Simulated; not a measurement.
# TiHO (doublet): one geometry, many settings at a displaced geometry (v2)

Aim: run TiHO (doublet) at one geometry under a spread of methods and options, and see what each costs and gives.

Program: an electronic-structure code, Gaussian basis. Level of theory: the settings change from run to run. These are calculated values, not measurements.

19 further runs of the same task are left out: 3 for a known fault of the program, 8 that didn't finish, 8 set aside as unsound or not needed. Runs told in other sessions of the task aren't counted.

### 1 The geometry

The geometry is a PBE0/def2-TZVP stationary point (not a proven minimum) with its atoms shifted at random (size 0.100 Å).

3 atoms, charge 0, spin multiplicity 2.

Atoms are counted from 1 here; the program's logs count them from 0.

Bond lengths: Ti1–O2 1.605 Å, Ti1–H3 1.778 Å. Angles: O2–Ti1–H3 119.0°.

### 2 CASSCF(9,6)/6-31G

in.yaml reads:

```yaml
crystal:
  periodic: [false, false, false]
  atoms:
    - {symbol: Ti, position_ang: [0.042033, -0.076751, 0.373012]}
    - {symbol: O, position_ang: [-0.122841, 0.145818, -1.207746]}
    - {symbol: H, position_ang: [-0.046221, 1.330291, 1.456678]}
basis:
  gaussian: {orbitals: 6-31G}
magnetization: {spin_polarized: false, initial_magnetization: 1}
correlation: {active_space: {window: {electrons: 9, orbitals: 6}}}
```

Started as:

```bash
> dft run in.yaml --threads 1 --pin off --events-out ev --progress --plain --max-ram 2393MiB
```

What it wrote:

```text
Functional definition: HF
  name "HF"
  cite "Fock, Z. Phys. 61, 126 (1930) doi:10.1007/BF01340294"
  parent pbe
  exchange = exact_x
  correlation = 0
512 factors; integrals over basis functions are off by at most 3.7e-4 eV
mean field evaluation 1: about -25121.8712 eV, gradient 6.6e1 eV
mean field evaluation 2: about -25121.8865 eV, gradient 6.6e1 eV
mean field evaluation 4: about -25134.1113 eV, gradient 1.7e1 eV
mean field evaluation 8: about -25135.2875 eV, gradient 2.2e0 eV
mean field evaluation 16: about -25135.9005 eV, gradient 1.8e-1 eV
mean field evaluation 32: about -25135.9332 eV, gradient 1.0e-1 eV
mean field evaluation 64: about -25135.9211 eV, gradient 1.0e-1 eV
mean field evaluation 96: about -25135.9009 eV, gradient 2.1e-3 eV
mean field evaluation 128: about -25135.8989 eV, gradient 3.5e-1 eV
mean field evaluation 160: about -25135.8894 eV, gradient 1.0e-1 eV
mean field -25135.93380451 eV, -923.7285295680 hartree, gradient 2.6e-6 eV, S^2 0.750000; 11 other end points of the search recorded, 0 dependent functions left out
reference -25135.93380451 eV, -923.7285295680 hartree; 16, 15 occupied and 24, 25 virtual orbitals, 512 factors
state -25136.91192644 eV, -923.7644748860 hartree
1 active orbitals were swapped for others, from the solution at -25136.90805916 eV, -923.7643327657 hartree to that at -25136.91192644 eV, -923.7644748860 hartree; typed "places" are swapped only where nearly empty or full, and so, without "given_window_search", are "orbital_numbers", "shells" and a window whose orbitals a file names under [Active]
Total energy: -25136.91192644 eV, -923.7644748860 hartree
```

Run time: 13 s. Hardware: 1 thread of Arm Neoverse N1, shared host.

From the report: 90 determinants; active occupations 2.00, 2.00, 2.00, 1.93, 1.00, 0.08.

### 3 MP2 on UHF/STO-3G

in.yaml reads:

```yaml
crystal:
  periodic: [false, false, false]
  atoms:
    - {symbol: Ti, position_ang: [0.042033, -0.076751, 0.373012]}
    - {symbol: O, position_ang: [-0.122841, 0.145818, -1.207746]}
    - {symbol: H, position_ang: [-0.046221, 1.330291, 1.456678]}
basis:
  gaussian: {orbitals: STO-3G}
magnetization: {spin_polarized: true, initial_magnetization: 1}
correlation: {method: mp2, electrons: outside_noble_gas}
accuracy: high
```

Same command.

What it wrote (excerpt; [...] marks lines left out):

```text
Functional definition: HF
  name "HF"
  cite "Fock, Z. Phys. 61, 126 (1930) doi:10.1007/BF01340294"
  parent pbe
[...]
482 factors; integrals over basis functions are off by at most 3.6e-9 eV
[...]
mean field -24876.01934749 eV, -914.1768494486 hartree, gradient 2.6e-8 eV, S^2 0.773387; 8 other end points of the search recorded, 0 dependent functions left out
10 core orbitals not correlated: weight in the atoms' cores, before any rotation towards them, 0.987 or more for the frozen orbitals, at most 0.010 for the correlated occupied ones
reference -24876.01934749 eV, -914.1768494486 hartree; 6, 5 occupied and 8, 9 virtual orbitals, 482 factors
second order -3.82177331 eV of doubles, -0.00000000 eV of singles
Total energy: -24879.84112080 eV, -914.3172970272 hartree
```

Wall time 2.1 s (1 thread of Arm Neoverse N1, shared host).

From the report: ⟨S²⟩ of the determinant 0.773 (pure doublet: 0.75).

### 4 MP2 on UHF/def2-SVP

in.yaml, as its differences from that of step 3:

```diff
@@ -7,5 +7,4 @@
 basis:
-  gaussian: {orbitals: STO-3G}
+  gaussian: {orbitals: def2-SVP}
 magnetization: {spin_polarized: true, initial_magnetization: 1}
-correlation: {method: mp2, electrons: outside_noble_gas}
-accuracy: high
+correlation: {method: mp2, electrons: valence}
```

Same command.

What it wrote (excerpt; [...] marks lines left out):

```text
Functional definition: HF
  name "HF"
  cite "Fock, Z. Phys. 61, 126 (1930) doi:10.1007/BF01340294"
  parent pbe
[...]
532 factors; integrals over basis functions are off by at most 1.4e-3 eV
[...]
mean field -25133.96116368 eV, -923.6560363545 hartree, gradient 1.9e-6 eV, S^2 0.784320; 15 other end points of the search recorded, 0 dependent functions left out
6 core orbitals not correlated: weight in the atoms' cores, before any rotation towards them, 1.000 or more for the frozen orbitals, at most 0.000 for the correlated occupied ones
reference -25133.96116368 eV, -923.6560363545 hartree; 10, 9 occupied and 34, 35 virtual orbitals, 532 factors
second order -12.47596172 eV of doubles, -0.00000000 eV of singles
Total energy: -25146.43712540 eV, -924.1145194912 hartree
```

It took 8 s on 1 thread of Arm Neoverse N1, shared host.

From the report: ⟨S²⟩ of the determinant 0.784 (pure doublet: 0.75).

### 5 NEVPT2(5,3)/def2-SVP

in.yaml reads:

```yaml
crystal:
  periodic: [false, false, false]
  atoms:
    - {symbol: Ti, position_ang: [0.042033, -0.076751, 0.373012]}
    - {symbol: O, position_ang: [-0.122841, 0.145818, -1.207746]}
    - {symbol: H, position_ang: [-0.046221, 1.330291, 1.456678]}
basis:
  gaussian: {orbitals: def2-SVP, point_charges: [{charge: -0.50, position_ang: [2.891, 0.231, 0.184]}]}
magnetization: {spin_polarized: false, initial_magnetization: 1}
correlation: {method: sc_nevpt2, electrons: outside_noble_gas, active_space: {window: {electrons: 5, orbitals: 3}, states: [{multiplicity: 2, weights: [1, 1]}]}}
scf: {lower_state_search: off}
```

Same command.

What it wrote (excerpt; [...] marks lines left out):

```text
Functional definition: HF
  name "HF"
  cite "Fock, Z. Phys. 61, 126 (1930) doi:10.1007/BF01340294"
  parent pbe
[...]
938 factors; integrals over basis functions are off by at most 2.3e-7 eV
[...]
mean field -25134.49283368 eV, -923.6755748668 hartree, gradient 1.7e-6 eV, S^2 0.750000; 0 other end points of the search recorded, 0 dependent functions left out
reference -25134.49283368 eV, -923.6755748668 hartree; 16, 15 occupied and 34, 35 virtual orbitals, 938 factors
state -25133.70148850 eV, -923.6464934678 hartree
state -25128.43978708 eV, -923.4531295071 hartree
state -25133.70148850 eV, -923.6464934678 hartree; corrected -25142.52905775 eV, -923.9709006541 hartree
state -25128.43978708 eV, -923.4531295071 hartree; corrected -25137.23183896 eV, -923.7762314541 hartree
WARN: 1 active orbitals are nearly empty or full. The corrections depend on them more than the energy does, and are more stable in an active space without them
Total energy: -25139.88044836 eV, -923.8735660541 hartree
Checks for a lower state left out: stability, starts, cluster_reference, orbital_swaps, neighbouring_geometries, increment
```

Wall time 4.9 s (1 thread of Arm Neoverse N1, shared host).

From the report: 3 determinants; active occupations (of the averaged states) 2.00, 1.50, 1.50. The report marks this result as in doubt.

### 6 The runs in one table

 † marks a result that the program doubts.

```
                                                                 level         correlated  functions  energy (eV)   time
                                                     CASSCF(9,6)/6-31G                            40  -25136.9119   13 s
                                                     MP2 on UHF/STO-3G  outside noble gas         24  -24879.8411  2.1 s
                                                   MP2 on UHF/def2-SVP            valence         50  -25146.4371    8 s
NEVPT2(5,3)/def2-SVP (mean of several states, beside a point charge) †  outside noble gas         50  -25139.8804  4.9 s
```

### 7 Outcome

| quantity | value |
| --- | --- |
| runs | 4 |
| quickest | MP2 on UHF/STO-3G, 2.1 s |
| slowest | CASSCF(9,6)/6-31G, 13 s |

**Reading.** Total energies in different bases, with other cores or another treatment of relativity can't be set against each other. CASSCF(9,6)/6-31G took 6 times as long as MP2 on UHF/STO-3G; the jobs differ in more than the method.
